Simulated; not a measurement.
**TiH (quartet): inputs that go wrong at distance Ti1–H2 = 2.141 Å**

2 inputs are run for TiH (quartet) as typed; the log has to tell whether the result can be used and what must change.

Method: the settings change from run to run; program: unnamed code, Gaussian basis.

47 further runs of the same task are left out: 33 for a known fault of the program, 12 that didn't finish, 2 set aside as unsound or not needed. Runs told in other sessions of the task aren't counted.

### 1 The geometry

The geometry derives from a PBE0/def2-TZVP stationary point (not a proven minimum). One bond is set to the value named and the two fragments are kept rigid.

2 atoms, charge 0, spin multiplicity 4.

Atoms are counted from 1 here; the program's logs count them from 0.

Bond lengths: Ti1–H2 2.141 Å.

### 2 Try 1

Input file in.yaml:

```yaml
crystal:
  periodic: [false, false, false]
  atoms:
    - {symbol: Ti, position_ang: [0.000000, 0.000000, 0.000000]}
    - {symbol: H, position_ang: [0.000000, 0.000000, 2.141000]}
basis:
  gaussian: {orbitals: def2-TZVP}
magnetization: {spin_polarized: false, initial_magnetization: 3}
correlation: {method: mp2, frozen_orbitals: {Ti: 9}}
```

Launch:

```console
dft run in.yaml --threads 1 --pin off --events-out ev --progress --plain --max-ram 2393MiB
```

Log:

```text
Functional definition: HF
  name "HF"
  cite "Fock, Z. Phys. 61, 126 (1930) doi:10.1007/BF01340294"
  parent pbe
  exchange = exact_x
  correlation = 0
Error: "frozen_orbitals" has no count for H
```

Run time: 0.03 s. Hardware: 1 thread of Arm Neoverse V2, shared host.

Diagnosis: The run was refused. The frozen-orbital counts are incomplete or too large. Cure: leave frozen_orbitals out, or give each element a count that its core has.

### 3 Try 2

Input file in.yaml:

```yaml
crystal:
  periodic: [false, false, false]
  atoms:
    - {symbol: Ti, position_ang: [0.000000, 0.000000, 0.000000]}
    - {symbol: H, position_ang: [0.000000, 0.000000, 2.141000]}
basis:
  gaussian: {orbitals: def2-TZVP}
magnetization: {spin_polarized: true, initial_magnetization: 9}
correlation: {method: bccd_t, electrons: outside_noble_gas}
output: {forces: true}
```

Launched as before.

Log:

```text
Functional definition: HF
  name "HF"
  cite "Fock, Z. Phys. 61, 126 (1930) doi:10.1007/BF01340294"
  parent pbe
  exchange = exact_x
  correlation = 0
450 factors; integrals over basis functions are off by at most 1.3e-3 eV
mean field evaluation 1: about -22990.1620 eV, gradient 1.4e2 eV
mean field evaluation 2: about -22990.4693 eV, gradient 1.4e2 eV
mean field evaluation 4: about -23034.8230 eV, gradient 3.9e1 eV
mean field evaluation 8: about -23040.3505 eV, gradient 1.2e-1 eV
mean field evaluation 16: about -23040.4477 eV, gradient 9.9e-1 eV
mean field evaluation 32: about -23040.4698 eV, gradient 3.0e-2 eV
mean field evaluation 64: about -23040.4506 eV, gradient 8.2e-6 eV
mean field evaluation 96: about -23037.3415 eV, gradient 6.9e-4 eV
mean field evaluation 128: about -23037.5091 eV, gradient 1.7e0 eV
mean field evaluation 160: about -23038.3839 eV, gradient 3.4e0 eV
mean field evaluation 192: about -23040.4697 eV, gradient 4.5e-3 eV
mean field evaluation 224: about -23040.4506 eV, gradient 2.8e-6 eV
mean field evaluation 256: about -23030.6623 eV, gradient 7.4e0 eV
mean field evaluation 288: about -23040.4506 eV, gradient 4.4e-3 eV
mean field evaluation 320: about -23037.0813 eV, gradient 8.8e-4 eV
mean field evaluation 352: about -23037.0379 eV, gradient 4.6e-1 eV
mean field evaluation 384: about -23037.3450 eV, gradient 1.0e-2 eV
mean field evaluation 416: about -23035.7461 eV, gradient 3.6e-3 eV
mean field evaluation 448: about -23037.5771 eV, gradient 4.2e0 eV
mean field evaluation 480: about -23037.4723 eV, gradient 4.6e-2 eV
mean field evaluation 512: about -23037.2922 eV, gradient 8.8e-1 eV
mean field evaluation 544: about -23031.2949 eV, gradient 2.0e0 eV
mean field evaluation 576: about -23029.6385 eV, gradient 2.2e1 eV
mean field evaluation 608: about -23031.0693 eV, gradient 8.1e-1 eV
mean field evaluation 640: about -23029.4422 eV, gradient 1.7e-1 eV
mean field evaluation 672: about -23029.6560 eV, gradient 2.1e-3 eV
mean field evaluation 704: about -23029.5689 eV, gradient 2.9e-1 eV
mean field evaluation 736: about -23028.0332 eV, gradient 2.1e1 eV
mean field evaluation 768: about -23029.0734 eV, gradient 7.3e-1 eV
mean field evaluation 800: about -23030.2078 eV, gradient 8.1e0 eV
mean field evaluation 832: about -23029.6041 eV, gradient 1.3e-1 eV
mean field evaluation 864: about -23029.1268 eV, gradient 5.2e-4 eV
mean field evaluation 896: about -23040.4448 eV, gradient 5.5e-1 eV
mean field evaluation 928: about -23037.9989 eV, gradient 1.3e-1 eV
mean field evaluation 960: about -23037.0657 eV, gradient 1.1e0 eV
mean field evaluation 992: about -23037.7119 eV, gradient 9.8e-1 eV
mean field evaluation 1024: about -23037.7843 eV, gradient 3.1e0 eV
mean field evaluation 1056: about -23037.3622 eV, gradient 6.0e0 eV
mean field evaluation 1088: about -23038.4099 eV, gradient 2.0e0 eV
mean field evaluation 1120: about -23037.5132 eV, gradient 2.7e0 eV
mean field evaluation 1152: about -23037.3266 eV, gradient 6.3e0 eV
mean field evaluation 1184: about -23037.4734 eV, gradient 4.0e-3 eV
mean field evaluation 1216: about -23037.2867 eV, gradient 8.6e-1 eV
mean field evaluation 1248: about -23037.3476 eV, gradient 9.8e-1 eV
mean field evaluation 1280: about -23037.2890 eV, gradient 1.5e-1 eV
mean field -23040.46977675 eV, -846.7216469042 hartree, gradient 1.5e-6 eV, S^2 24.751318; 22 other end points of the search recorded, 0 dependent functions left out
determinant -23040.46977675 eV, -846.7216469042 hartree, with singles and doubles -23046.68657566 eV, -846.9501100504 hartree
determinant -23040.45055525 eV, -846.7209405272 hartree, with singles and doubles -23046.64771235 eV, -846.9486818501 hartree
determinant -23038.44394768 eV, -846.6471990591 hartree, with singles and doubles -23044.23246616 eV, -846.8599231898 hartree
determinant -23038.13588073 eV, -846.6358778074 hartree, with singles and doubles -23043.69654105 eV, -846.8402283052 hartree
determinant -23037.99995824 eV, -846.6308827482 hartree, with singles and doubles -23043.75082886 eV, -846.8422233452 hartree
determinant -23037.54441901 eV, -846.6141419900 hartree, with singles and doubles -23043.38961291 eV, -846.8289489040 hartree
determinant -23037.48327858 eV, -846.6118951207 hartree, with singles and doubles -23043.18280989 eV, -846.8213490331 hartree
determinant -23037.47339387 eV, -846.6115318645 hartree, with singles and doubles -23043.72925431 eV, -846.8414304952 hartree
determinant -23037.34498524 eV, -846.6068129345 hartree, with singles and doubles -23043.20736492 eV, -846.8222514138 hartree
determinant -23037.34151692 eV, -846.6066854759 hartree, with singles and doubles -23043.19098490 eV, -846.8216494593 hartree
determinant -23037.08127188 eV, -846.5971216470 hartree, with singles and doubles -23043.03171923 eV, -846.8157965539 hartree
determinant -23037.01480920 eV, -846.5946791886 hartree, with singles and doubles -23042.78347654 eV, -846.8066738032 hartree
determinant -23040.46977675 eV, -846.7216469042 hartree, with singles and doubles -23046.68983595 eV, -846.9502298639 hartree
determinant -23040.45055525 eV, -846.7209405272 hartree, with singles and doubles -23046.65079680 eV, -846.9487952013 hartree
reference -23040.46977675 eV, -846.7216469042 hartree; 16, 7 occupied and 35, 44 virtual orbitals, 450 factors
second order -5.84729060 eV of doubles, -0.00000000 eV of singles
cycle   1  -6.19694685 eV  change    2.3e-2 eV  update   1.3e-2
cycle   2  -6.19042747 eV  change    6.5e-3 eV  update   3.4e-3
cycle   3  -6.19186301 eV  change   -1.4e-3 eV  update   9.8e-4
cycle   4  -6.19137575 eV  change    4.9e-4 eV  update   2.5e-4
cycle   5  -6.19137242 eV  change    3.3e-6 eV  update   1.0e-4
cycle   6  -6.19142035 eV  change   -4.8e-5 eV  update   3.8e-5
cycle   7  -6.19140203 eV  change    1.8e-5 eV  update   1.9e-5
cycle   8  -6.19139303 eV  change    9.0e-6 eV  update   8.4e-6
cycle   9  -6.19139252 eV  change    5.0e-7 eV  update   3.9e-6
cycle  10  -6.19139216 eV  change    3.7e-7 eV  update   2.0e-6
cycle  11  -6.19139274 eV  change   -5.9e-7 eV  update   1.0e-6
cycle  12  -6.19139301 eV  change   -2.7e-7 eV  update   4.8e-7
cycle  13  -6.19139296 eV  change    5.0e-8 eV  update   2.3e-7
cycle  14  -6.19139308 eV  change   -1.1e-7 eV  update   1.2e-7
cycle  15  -6.19139301 eV  change    6.5e-8 eV  update   6.9e-8
cycle  16  -6.19139297 eV  change    3.8e-8 eV  update   3.9e-8
cycle  17  -6.19139301 eV  change   -4.0e-8 eV  update   2.4e-8
cycle  18  -6.19139302 eV  change   -1.9e-9 eV  update   1.7e-8
cycle  19  -6.19139300 eV  change    1.6e-8 eV  update   1.2e-8
cycle  20  -6.19139301 eV  change   -8.9e-9 eV  update   1.0e-8
cycle  21  -6.19139301 eV  change   -3.7e-9 eV  update   8.1e-9
cycle  22  -6.19139302 eV  change   -2.8e-9 eV  update   7.3e-9
cycle  23  -6.19139302 eV  change   -6.5e-9 eV  update   6.3e-9
cycle  24  -6.19139302 eV  change   -1.8e-9 eV  update   6.1e-9
cycle   1  -6.19139306 eV  update   4.1e-8
cycle   2  -6.19139305 eV  change    1.0e-8 eV  update   1.4e-8
cycle   3  -6.19139305 eV  change   -8.1e-9 eV  update   6.8e-9
cycle   4  -6.19139305 eV  change   2.9e-10 eV  update   4.1e-9
perturbative correction -0.18043595 eV, -0.0066308987 hartree
the calculation of the forces begins
Total energy: -23046.84160575 eV, -846.9558073009 hartree
Atom 0 at     0.000000     0.000000     0.000000 Å, force    -0.000000     0.000000    -0.914777 eV/Å
Atom 1 at     0.000000     0.000000     2.141000 Å, force    -0.000000     0.000000     0.914777 eV/Å
Dipole moment:     0.000000    -0.000000     0.484705 e Å
```

Run time: 77 s. Hardware: 1 thread of Arm Neoverse V2, shared host; peak memory 0.43 GiB.

What is wrong: The run converged, which proves nothing about the input. Far too many unpaired electrons are asked for. Its energy belongs to the state of multiplicity 10, not to the quartet that was meant. Cure: set initial_magnetization to that of the wanted state.

### 4 How the runs ended

```
try                     level      ended                                                  cause    time
  1     MP2 on ROHF/def2-TZVP    refused  the frozen-orbital counts are incomplete or too large  0.03 s
  2  BCCD(T) on UHF/def2-TZVP  converged          far too many unpaired electrons are asked for    77 s
```

1 refused, 1 converged. The input that converges on a wrong geometry or spin is the dangerous one: no error points at it, so geometry and ⟨S²⟩ have to be checked.
